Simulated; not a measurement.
**SiO₂: a line through an energy map**

Aim: follow the energy of SiO₂ (P4_2/mnm, No. 136; 6 atoms in the cell) along one coordinate, amplitude of mode 4 (222 cm⁻¹), with the other held at amplitude of mode 5 (369 cm⁻¹) = −0.043 Å.

Computed with an electronic-structure code (DFT PBE, scalar-relativistic, plane waves, PAW, unless a step's input says otherwise).

4 further runs of the same task are left out: 4 set aside as unsound or not needed. Runs told in other sessions of the task aren't counted.

## 1. The structure to begin with

It takes space group P4_2/mnm (No. 136, tetragonal). Conventional cell: a = 4.236 Å, b = 4.236 Å, c = 2.690 Å, α = 90.00°, β = 90.00°, γ = 90.00°. Si (site symmetry mmm) has 6 O at 1.77 to 1.84 Å in its first shell of neighbours. O (site symmetry m2m) is surrounded by 3 Si at 1.77 to 1.84 Å.

As a file:

```
Si O
1.0
     4.23588    0.00000    0.00000
     0.00000    4.23588    0.00000
     0.00000    0.00000    2.68977
Si O
2 4
Direct
  0.50000 0.50000 0.50000
  0.00000 0.00000 0.00000
  0.69301 0.69301 0.00000
  0.19301 0.80699 0.50000
  0.30699 0.30699 0.00000
  0.80699 0.19301 0.50000
```

It goes back to an entry of the Materials Project, which need not be the stable form.

This cell was relaxed beforehand with the same method: volume 8.04 Å³/atom, gap on the mesh 5.05 eV.

## 2. What is varied

The energy is mapped over two normal modes frozen in (zone-centre modes of the cell shown).

The axes are (1) amplitude of mode 4 (222 cm⁻¹), largest displacement: 11 values from −0.279 Å; (2) amplitude of mode 5 (369 cm⁻¹), largest displacement: 11 values from −0.072 Å.

Nothing else is relaxed (the cell and all other modes fixed). Energies count from the relaxed high-symmetry cell. Points are written as (first, second).

The modes come from a phonon run on the reference cell, made beforehand.

The patterns, per unit of each coordinate (Å):

```tsv
atom	x1	y1	z1	x2	y2	z2
Si1	0.000	0.000	0.000	0.000	0.000	1.000
Si2	0.000	0.000	0.000	0.000	0.000	-1.000
O3	0.707	-0.707	0.000	0.000	0.000	0.435
O4	0.707	0.707	0.000	0.000	0.000	-0.435
O5	-0.707	0.707	0.000	0.000	0.000	0.435
O6	-0.707	-0.707	0.000	0.000	0.000	-0.435
```

## 3. The run at (−0.279 Å, −0.043 Å)

File input.yaml:

```yaml
crystal:
  lattice:
    - [4.2358788266, 0.0, 0.0]
    - [0.0, 4.2358788266, 0.0]
    - [0.0, 0.0, 2.6897743046]
  atoms:
    - { symbol: Si, position: [0.5, 0.5, 0.4839391729] }
    - { symbol: Si, position: [0.0, 0.0, 0.0160608271] }
    - { symbol: O, position: [0.6464385634, 0.739587022, -0.0069876451] }
    - { symbol: O, position: [0.1464385634, 0.760412978, 0.5069876451] }
    - { symbol: O, position: [0.3535614366, 0.260412978, -0.0069876451] }
    - { symbol: O, position: [0.8535614366, 0.239587022, 0.5069876451] }
basis:
  ecutwfc: 520.0
kpoints:
  mp_grid: { grid: [6, 6, 8] }
hamiltonian:
  xc: pbe
  pseudopotentials: { kind: paw, paw: { folder: soft_1 } }
scf:
  occupations: { method: gaussian, width: 0.05 }
output:
  forces: true
  stress: true
  eigenvalues: true
  write_density: true
  write_potential: true
  elf: true
  volumetric_format: npy
```

Started as:

```
$ dft run input.yaml --threads 2 --pin off --max-ram 4096MiB --backend cpu --events-out ev --progress --plain --runs-dir out
```

Output (excerpt; [...] marks lines left out):

```text
Warning: RAYON_NUM_THREADS=2 ignored (pool sized by the plan → 2); use --threads N
[...]
Pseudopotentials: kind: paw
Pseudopotential: Si, paw, valence charge 4, recommended cutoff 420 eV (normal), <dir>
Pseudopotential: O, paw, valence charge 6, recommended cutoff 420 eV (normal), <dir>
Functional definition: PBE
[...]
Crystal: 6 atoms, lattice volume = 48.262 Å³
Basis set: ecut = 520 eV, 1283 PW (Γ), exchange–correlation on 64×64×48 points (8 copies of the dense FFT grid, shifted against one another)
Bands: 22, of which v1, the nominal top of the filled ones, is band 16 counted from 1 (15 counted from 0)
Symmetry: 4 space group operations
Space group: P21212 (ITA 18), of the structure as read, at distance tolerance 3.6e-5 Å
k-points: 80 of 288 (time reversal used)
[...]
SCF iter   1: F=—  HF=-3548.471426 eV  |F-HF|=—  |Δ(HF+E_count)|=         —  Δρ=1.39e-1  dr2=7.81e0  ethr=3.10e-3  ⟨swp⟩=6.1  Hψ=9521  notcnv=0  defer=1
[...]
SCF iter   7: F=-3546.441751 eV  HF=-3546.441751 eV  |F-HF|=3.29e-9  |Δ(HF+E_count)|=   2.83e-7  Δρ=3.62e-6  dr2=2.23e-9  ethr=3.13e-10  ⟨swp⟩=15.2  Hψ=14322  notcnv=0
[...]
SCF converged after 7 iterations
Free energy (F): -3546.441751 eV
[...]
E sigma→0 (E₀):  -3546.441751 eV
Fermi energy:    12.153770 eV
[...]
--- Forces (eV/Å), atoms counted from 1 ---
  atom   1  Si    -0.00000000     0.00000000     0.52957718
  atom   2  Si     0.00000000     0.00000000    -0.52957718
  atom   3  O      0.60720940    -1.20974135     0.16704216
  atom   4  O      0.60720940     1.20974135    -0.16704216
  atom   5  O     -0.60720940     1.20974135     0.16704216
  atom   6  O     -0.60720940    -1.20974135    -0.16704216
[...]
--- Stress (GPa, compression-positive) ---
        5.875468       0.000000       0.000000
        0.000000     -15.255358       0.000000
        0.000000       0.000000      -5.201587
  P = ⅓ Tr σ = -4.8605 GPa (-48.605 kbar)
--- Band table (eV; the first three rows and the last of 80) ---
  k-point 0: bands = ["-12.0074", "-8.8664", "-8.4242", "-8.2360", "-0.4703", "2.8819", "4.0833", "4.9732", "5.0694", "5.1866", "7.0050", "7.5075", "7.7060", "9.1524", "9.4000", "9.6408", "14.6667", "16.5447", "18.2401", "18.4343", "21.3496", "21.5926"]
[...]
```

Run time: 6.8 s. Hardware: 2 threads of AMD EPYC 7R43 (Zen 3), shared host; peak memory 0.45 GiB.

Density in a lattice plane of the grid's cell (edges 4.24 and 4.24 Å, at 0.016 of the third edge), which holds Si and O.

Ten even steps from '0' (0.04 e/Å³) to '9' (7.71 e/Å³):
```
000000000000000000000000
000000000000001111100000
000000000000123443210000
000000000000136775321000
000000000000247997421000
000000000000146887420000
000000000000124554210000
000000000000012222100000
000000000000000110000000
000000000000000000000000
000000001100000000000000
000000122221000000000000
000001245542100000000000
000002478864100000000000
000012479974200000000000
000012357763100000000000
000001234432100000000000
000000111110000000000000
000000000000000000000000
000000000000000000000000
```
Columns run along the first of these edges and rows up along the second, over one cell in 24 and 20 even steps from the bottom left corner. Atoms in the plane (fractional): Si at (0.00, 0.00), O at (0.65, 0.74), O at (0.35, 0.26).

ELF in the same plane.

Values, 12 rows by 12 columns:
```
0.15 0.16 0.19 0.12 0.05 0.08 0.47 0.75 0.78 0.76 0.64 0.25
0.16 0.23 0.20 0.09 0.04 0.31 0.83 0.83 0.75 0.84 0.79 0.39
0.14 0.16 0.12 0.06 0.05 0.42 0.82 0.61 0.40 0.76 0.76 0.31
0.06 0.06 0.05 0.03 0.05 0.31 0.72 0.66 0.62 0.80 0.68 0.19
0.02 0.02 0.02 0.04 0.08 0.14 0.42 0.69 0.77 0.74 0.47 0.08
0.01 0.02 0.09 0.30 0.39 0.25 0.14 0.25 0.39 0.30 0.09 0.02
0.02 0.08 0.47 0.74 0.77 0.69 0.42 0.14 0.08 0.04 0.02 0.02
0.06 0.19 0.68 0.80 0.62 0.66 0.72 0.31 0.05 0.03 0.05 0.06
0.14 0.31 0.76 0.76 0.40 0.61 0.82 0.42 0.05 0.06 0.12 0.16
0.16 0.39 0.79 0.84 0.75 0.83 0.83 0.31 0.04 0.09 0.20 0.23
0.15 0.25 0.64 0.76 0.78 0.75 0.47 0.08 0.05 0.12 0.19 0.16
0.40 0.16 0.23 0.29 0.25 0.13 0.05 0.13 0.25 0.29 0.23 0.16
```
Columns run along the first of these edges and rows up along the second, over one cell in 12 and 12 even steps from the bottom left corner. Atoms in the plane (fractional): Si at (0.00, 0.00), O at (0.65, 0.74), O at (0.35, 0.26).

Both are smooth fields of the valence electrons: close to the nuclei they are not physical.

Outside the cores ELF peaks at 0.87 beside O, off the lines to its neighbours, 0.5 Å from O; 0.86 on the O–Si line, 0.6 Å from O.

Energy on the map's scale: 0.615 eV.

## 4. The run at (−0.223 Å, −0.043 Å)

File input.yaml:

```yaml
crystal:
  lattice:
    - [4.2358788266, 0.0, 0.0]
    - [0.0, 4.2358788266, 0.0]
    - [0.0, 0.0, 2.6897743046]
  atoms:
    - { symbol: Si, position: [0.5, 0.5, 0.4839391729] }
    - { symbol: Si, position: [0.0, 0.0, 0.0160608271] }
    - { symbol: O, position: [0.6557534092, 0.7302721762, -0.0069876451] }
    - { symbol: O, position: [0.1557534092, 0.7697278238, 0.5069876451] }
    - { symbol: O, position: [0.3442465908, 0.2697278238, -0.0069876451] }
    - { symbol: O, position: [0.8442465908, 0.2302721762, 0.5069876451] }
basis:
  ecutwfc: 520.0
kpoints:
  mp_grid: { grid: [6, 6, 8] }
hamiltonian:
  xc: pbe
  pseudopotentials: { kind: paw, paw: { folder: soft_1 } }
scf:
  occupations: { method: gaussian, width: 0.05 }
output:
  forces: true
  stress: true
  eigenvalues: true
```

Started as:

```
$ dft run input.yaml --threads 2 --pin off --max-ram 4096MiB --backend cpu --events-out ev --progress --plain --runs-dir out
```

Output (excerpt; [...] marks lines left out):

```text
[...]
SCF converged after 7 iterations
Free energy (F): -3546.682484 eV
[...]
E sigma→0 (E₀):  -3546.682484 eV
Fermi energy:    12.193126 eV
[...]
--- Forces (eV/Å), atoms counted from 1 ---
  atom   1  Si     0.00000000     0.00000000     0.55674987
  atom   2  Si     0.00000000     0.00000000    -0.55674987
  atom   3  O      0.44249173    -0.81565283     0.16172749
  atom   4  O      0.44249173     0.81565283    -0.16172749
  atom   5  O     -0.44249173     0.81565283     0.16172749
  atom   6  O     -0.44249173    -0.81565283    -0.16172749
[...]
--- Stress (GPa, compression-positive) ---
        5.674091       0.000000       0.000000
        0.000000     -12.245776       0.000000
        0.000000       0.000000      -3.468796
  P = ⅓ Tr σ = -3.3468 GPa (-33.468 kbar)
--- Band table (eV; the first three rows and the last of 80) ---
  k-point 0: bands = ["-12.0860", "-8.8942", "-8.4871", "-8.3824", "-0.5283", "3.0137", "4.0638", "4.7096", "4.9630", "5.1400", "6.9403", "7.3512", "7.6205", "9.0781", "9.4940", "9.5743", "14.7835", "16.5653", "18.2332", "18.3936", "21.4046"]
[...]
```

Wall time 4.9 s (2 threads of AMD EPYC 7R43 (Zen 3), shared host); peak memory 0.45 GiB.

Energy on the map's scale: 0.374 eV.

## 5. Point (−0.167 Å, −0.043 Å)

File input.yaml:

```yaml
crystal:
  lattice:
    - [4.2358788266, 0.0, 0.0]
    - [0.0, 4.2358788266, 0.0]
    - [0.0, 0.0, 2.6897743046]
  atoms:
    - { symbol: Si, position: [0.5, 0.5, 0.4839391729] }
    - { symbol: Si, position: [0.0, 0.0, 0.0160608271] }
    - { symbol: O, position: [0.6650682551, 0.7209573303, -0.0069876451] }
    - { symbol: O, position: [0.1650682551, 0.7790426697, 0.5069876451] }
    - { symbol: O, position: [0.3349317449, 0.2790426697, -0.0069876451] }
    - { symbol: O, position: [0.8349317449, 0.2209573303, 0.5069876451] }
basis:
  ecutwfc: 520.0
kpoints:
  mp_grid: { grid: [6, 6, 8] }
hamiltonian:
  xc: pbe
  pseudopotentials: { kind: paw, paw: { folder: soft_1 } }
scf:
  occupations: { method: gaussian, width: 0.05 }
output:
  forces: true
  stress: true
  eigenvalues: true
```

Started as:

```
$ dft run input.yaml --threads 2 --pin off --max-ram 4096MiB --backend cpu --events-out ev --progress --plain --runs-dir out
```

Output (excerpt; [...] marks lines left out):

```text
Warning: RAYON_NUM_THREADS=2 ignored (pool sized by the plan → 2); use --threads N
[...]
[... 4 set-up lines as earlier in the session ...]
[...]
Crystal: 6 atoms, lattice volume = 48.262 Å³
Basis set: ecut = 520 eV, 1283 PW (Γ), exchange–correlation on 64×64×48 points (8 copies of the dense FFT grid, shifted against one another)
Bands: 22, of which v1, the nominal top of the filled ones, is band 16 counted from 1 (15 counted from 0)
[... 2 set-up lines as earlier in the session ...]
k-points: 80 of 288 (time reversal used)
[...]
SCF iter   1: F=—  HF=-3548.938980 eV  |F-HF|=—  |Δ(HF+E_count)|=         —  Δρ=1.42e-1  dr2=7.99e0  ethr=3.10e-3  ⟨swp⟩=6.1  Hψ=9591  notcnv=0  defer=2
[...]
SCF converged after 7 iterations
Free energy (F): -3546.845721 eV
[...]
E sigma→0 (E₀):  -3546.845721 eV
Fermi energy:    12.303143 eV
[...]
--- Forces (eV/Å), atoms counted from 1 ---
  atom   1  Si     0.00000000     0.00000000     0.57887581
  atom   2  Si     0.00000000     0.00000000    -0.57887581
  atom   3  O      0.31616214    -0.51317689     0.15727348
  atom   4  O      0.31616214     0.51317689    -0.15727348
  atom   5  O     -0.31616214     0.51317689     0.15727348
  atom   6  O     -0.31616214    -0.51317689    -0.15727348
[...]
--- Stress (GPa, compression-positive) ---
        5.078916       0.000000       0.000000
        0.000000      -8.895607       0.000000
        0.000000       0.000000      -1.992634
  P = ⅓ Tr σ = -1.9364 GPa (-19.364 kbar)
--- Band table (eV; the first three rows and the last of 80) ---
  k-point 0: bands = ["-12.1492", "-8.8977", "-8.5401", "-8.5093", "-0.5739", "3.1663", "4.0505", "4.4520", "4.8766", "5.0952", "6.9043", "7.2179", "7.5517", "9.0420", "9.3687", "9.7304", "14.8758", "16.5803", "18.2339", "18.3558", "21.4501"]
[...]
```

Wall time 4.9 s (2 threads of AMD EPYC 7R43 (Zen 3), shared host); peak memory 0.46 GiB.

Energy on the map's scale: 0.211 eV.

## 6. The run at (−0.112 Å, −0.043 Å)

File input.yaml:

```yaml
crystal:
  lattice:
    - [4.2358788266, 0.0, 0.0]
    - [0.0, 4.2358788266, 0.0]
    - [0.0, 0.0, 2.6897743046]
  atoms:
    - { symbol: Si, position: [0.5, 0.5, 0.4839391729] }
    - { symbol: Si, position: [0.0, 0.0, 0.0160608271] }
    - { symbol: O, position: [0.674383101, 0.7116424844, -0.0069876451] }
    - { symbol: O, position: [0.174383101, 0.7883575156, 0.5069876451] }
    - { symbol: O, position: [0.325616899, 0.2883575156, -0.0069876451] }
    - { symbol: O, position: [0.825616899, 0.2116424844, 0.5069876451] }
basis:
  ecutwfc: 520.0
kpoints:
  mp_grid: { grid: [6, 6, 8] }
hamiltonian:
  xc: pbe
  pseudopotentials: { kind: paw, paw: { folder: soft_1 } }
scf:
  occupations: { method: gaussian, width: 0.05 }
output:
  forces: true
  stress: true
  eigenvalues: true
```

Started as:

```
$ dft run input.yaml --threads 2 --pin off --max-ram 4096MiB --backend cpu --events-out ev --progress --plain --runs-dir out
```

Output (excerpt; [...] marks lines left out):

```text
[...]
SCF converged after 7 iterations
Free energy (F): -3546.949397 eV
[...]
E sigma→0 (E₀):  -3546.949397 eV
Fermi energy:    12.398186 eV
[...]
--- Forces (eV/Å), atoms counted from 1 ---
  atom   1  Si     0.00000000     0.00000000     0.59522631
  atom   2  Si     0.00000000     0.00000000    -0.59522631
  atom   3  O      0.21320666    -0.28486575     0.15392793
  atom   4  O      0.21320666     0.28486575    -0.15392793
  atom   5  O     -0.21320666     0.28486575     0.15392793
  atom   6  O     -0.21320666    -0.28486575    -0.15392793
[...]
--- Stress (GPa, compression-positive) ---
        4.003165       0.000000       0.000000
        0.000000      -5.548987       0.000000
        0.000000       0.000000      -0.862177
  P = ⅓ Tr σ = -0.8027 GPa (-8.027 kbar)
--- Band table (eV; the first three rows and the last of 80) ---
  k-point 0: bands = ["-12.1952", "-8.8793", "-8.6181", "-8.5799", "-0.6064", "3.3391", "4.0420", "4.2030", "4.8138", "5.0586", "6.8958", "7.1074", "7.5015", "9.0383", "9.2631", "9.8538", "14.9425", "16.5905", "18.2411", "18.3226", "21.2830"]
[...]
```

Run time: 5 s. Hardware: 2 threads of AMD EPYC 7R43 (Zen 3), shared host; peak memory 0.45 GiB.

On the map this point reads 0.107 eV.

## 7. Grid point (−0.056 Å, −0.043 Å)

File input.yaml:

```yaml
crystal:
  lattice:
    - [4.2358788266, 0.0, 0.0]
    - [0.0, 4.2358788266, 0.0]
    - [0.0, 0.0, 2.6897743046]
  atoms:
    - { symbol: Si, position: [0.5, 0.5, 0.4839391729] }
    - { symbol: Si, position: [0.0, 0.0, 0.0160608271] }
    - { symbol: O, position: [0.6836979468, 0.7023276386, -0.0069876451] }
    - { symbol: O, position: [0.1836979468, 0.7976723614, 0.5069876451] }
    - { symbol: O, position: [0.3163020532, 0.2976723614, -0.0069876451] }
    - { symbol: O, position: [0.8163020532, 0.2023276386, 0.5069876451] }
basis:
  ecutwfc: 520.0
kpoints:
  mp_grid: { grid: [6, 6, 8] }
hamiltonian:
  xc: pbe
  pseudopotentials: { kind: paw, paw: { folder: soft_1 } }
scf:
  occupations: { method: gaussian, width: 0.05 }
output:
  forces: true
  stress: true
  eigenvalues: true
```

Started as:

```
$ dft run input.yaml --threads 2 --pin off --max-ram 4096MiB --backend cpu --events-out ev --progress --plain --runs-dir out
```

Output (excerpt; [...] marks lines left out):

```text
Warning: RAYON_NUM_THREADS=2 ignored (pool sized by the plan → 2); use --threads N
[...]
[... 4 set-up lines as earlier in the session ...]
[...]
Crystal: 6 atoms, lattice volume = 48.262 Å³
Basis set: ecut = 520 eV, 1283 PW (Γ), exchange–correlation on 64×64×48 points (8 copies of the dense FFT grid, shifted against one another)
Bands: 22, of which v1, the nominal top of the filled ones, is band 16 counted from 1 (15 counted from 0)
[... 2 set-up lines as earlier in the session ...]
k-points: 80 of 288 (time reversal used)
[...]
SCF iter   1: F=—  HF=-3549.136853 eV  |F-HF|=—  |Δ(HF+E_count)|=         —  Δρ=1.43e-1  dr2=8.09e0  ethr=3.10e-3  ⟨swp⟩=6.1  Hψ=9580  notcnv=0
[...]
SCF converged after 7 iterations
Free energy (F): -3547.006394 eV
[...]
E sigma→0 (E₀):  -3547.006394 eV
Fermi energy:    12.457881 eV
[...]
--- Forces (eV/Å), atoms counted from 1 ---
  atom   1  Si     0.00000000     0.00000000     0.60526175
  atom   2  Si     0.00000000     0.00000000    -0.60526175
  atom   3  O      0.11801005    -0.11445521     0.15185380
  atom   4  O      0.11801005     0.11445521    -0.15185380
  atom   5  O     -0.11801005     0.11445521     0.15185380
  atom   6  O     -0.11801005    -0.11445521    -0.15185380
[...]
--- Stress (GPa, compression-positive) ---
        2.390743       0.000000       0.000000
        0.000000      -2.452555       0.000000
        0.000000       0.000000      -0.151141
  P = ⅓ Tr σ = -0.0710 GPa (-0.710 kbar)
--- Band table (eV; the first three rows and the last of 80) ---
  k-point 0: bands = ["-12.2232", "-8.8408", "-8.7095", "-8.6045", "-0.6259", "3.5310", "3.9650", "4.0373", "4.7757", "5.0349", "6.9129", "7.0196", "7.4710", "9.0618", "9.1763", "9.9329", "14.9828", "16.5965", "18.2538", "18.2945", "21.1179"]
[...]
```

It took 5 s on 2 threads of AMD EPYC 7R43 (Zen 3), shared host; peak memory 0.45 GiB.

Energy on the map's scale: 0.050 eV.

## 8. Point (0.000 Å, −0.043 Å)

File input.yaml:

```yaml
crystal:
  lattice:
    - [4.2358788266, 0.0, 0.0]
    - [0.0, 4.2358788266, 0.0]
    - [0.0, 0.0, 2.6897743046]
  atoms:
    - { symbol: Si, position: [0.5, 0.5, 0.4839391729] }
    - { symbol: Si, position: [0.0, 0.0, 0.0160608271] }
    - { symbol: O, position: [0.6930127927, 0.6930127927, -0.0069876451] }
    - { symbol: O, position: [0.1930127927, 0.8069872073, 0.5069876451] }
    - { symbol: O, position: [0.3069872073, 0.3069872073, -0.0069876451] }
    - { symbol: O, position: [0.8069872073, 0.1930127927, 0.5069876451] }
basis:
  ecutwfc: 520.0
kpoints:
  mp_grid: { grid: [6, 6, 8] }
hamiltonian:
  xc: pbe
  pseudopotentials: { kind: paw, paw: { folder: soft_1 } }
scf:
  occupations: { method: gaussian, width: 0.05 }
output:
  forces: true
  stress: true
  eigenvalues: true
```

Started as:

```
$ dft run input.yaml --threads 2 --pin off --max-ram 4096MiB --backend cpu --events-out ev --progress --plain --runs-dir out
```

Output (excerpt; [...] marks lines left out):

```text
Warning: RAYON_NUM_THREADS=2 ignored (pool sized by the plan → 2); use --threads N
[...]
[... 4 set-up lines as earlier in the session ...]
[...]
Crystal: 6 atoms, lattice volume = 48.262 Å³
Basis set: ecut = 520 eV, 1283 PW (Γ), exchange–correlation on 64×64×48 points (8 copies of the dense FFT grid, shifted against one another)
Bands: 22, of which v1, the nominal top of the filled ones, is band 16 counted from 1 (15 counted from 0)
Symmetry: 8 space group operations
Space group: P-421m (ITA 113), of the structure as read, at distance tolerance 3.6e-5 Å
k-points: 50 of 288 (time reversal used)
[...]
SCF iter   1: F=—  HF=-3549.159967 eV  |F-HF|=—  |Δ(HF+E_count)|=         —  Δρ=1.43e-1  dr2=8.10e0  ethr=3.10e-3  ⟨swp⟩=6.1  Hψ=5975  notcnv=0
[...]
SCF converged after 7 iterations
Free energy (F): -3547.024519 eV
[...]
E sigma→0 (E₀):  -3547.024519 eV
Fermi energy:    12.478243 eV
[...]
--- Forces (eV/Å), atoms counted from 1 ---
  atom   1  Si     0.00000000    -0.00000000     0.60864374
  atom   2  Si     0.00000000     0.00000000    -0.60864374
  atom   3  O      0.01431686     0.01431686     0.15115167
  atom   4  O      0.01431686    -0.01431686    -0.15115167
  atom   5  O     -0.01431686    -0.01431686     0.15115167
  atom   6  O     -0.01431686     0.01431686    -0.15115167
[...]
--- Stress (GPa, compression-positive) ---
        0.226599       0.000000       0.000000
        0.000000       0.226599      -0.000000
        0.000000      -0.000000       0.091543
  P = ⅓ Tr σ = 0.1816 GPa (1.816 kbar)
--- Band table (eV; the first three rows and the last of 50) ---
  k-point 0: bands = ["-12.2325", "-8.7839", "-8.7839", "-8.6128", "-0.6324", "3.7403", "3.7403", "4.0358", "4.7629", "5.0267", "6.9546", "6.9546", "7.4608", "9.1087", "9.1087", "9.9602", "14.9963", "16.5984", "18.2716", "18.2716", "21.0612"]
[...]
```

Run time: 3.3 s. Hardware: 2 threads of AMD EPYC 7R43 (Zen 3), shared host; peak memory 0.41 GiB.

Energy on the map's scale: 0.032 eV.

## 9. The line in numbers

| amplitude of mode 4 (222 cm⁻¹), largest displacement (Å) | step | energy (eV) | slope (eV per Å) | pressure (GPa) | band gap on the k-mesh (eV) | largest force on an atom (eV/Å) |
| --- | --- | --- | --- | --- | --- | --- |
| −0.279 | 3 | 0.615 | −5.1 | −4.86 | 5.026 | 1.36 |
| −0.223 | 4 | 0.374 | −3.6 | −3.35 | 5.181 | 0.94 |
| −0.167 | 5 | 0.211 | −2.3 | −1.94 | 5.145 | 0.62 |
| −0.112 | 6 | 0.107 | −1.4 | −0.80 | 5.089 | 0.59 |
| −0.056 | 7 | 0.050 | −0.7 | −0.07 | 5.050 | 0.60 |
| 0.000 | 8 | 0.032 | 0.0 | 0.18 | 5.036 | 0.61 |
| 0.056 | – | 0.050 | 0.7 | −0.07 | 5.050 | 0.60 |
| 0.112 | – | 0.107 | 1.4 | −0.80 | 5.089 | 0.59 |
| 0.167 | – | 0.211 | 2.3 | −1.94 | 5.145 | 0.62 |
| 0.223 | – | 0.374 | 3.6 | −3.35 | 5.181 | 0.94 |
| 0.279 | – | 0.615 | 5.1 | −4.86 | 5.026 | 1.36 |

Energies count from the relaxed high-symmetry cell. Rows without a step come from runs not printed here or follow by symmetry. Slopes come from the forces (and the stress, where the cell changes), not from differences of energies.

**Reading.** The lowest point computed on the line is at 0.000 Å, 0.032 eV from the zero. A fit to energies and slopes at the lowest point and its two neighbours puts the minimum at 0.0000 Å, with a curvature of about 12 eV per Å². The highest point computed, at −0.279 Å, lies 0.583 eV above the lowest. This is one cut through a surface in two coordinates; the map's lowest point lies off it.

The gaps are Kohn-Sham values of a semilocal functional, not quasiparticle or optical gaps. Such gaps usually fall short of the measured ones.
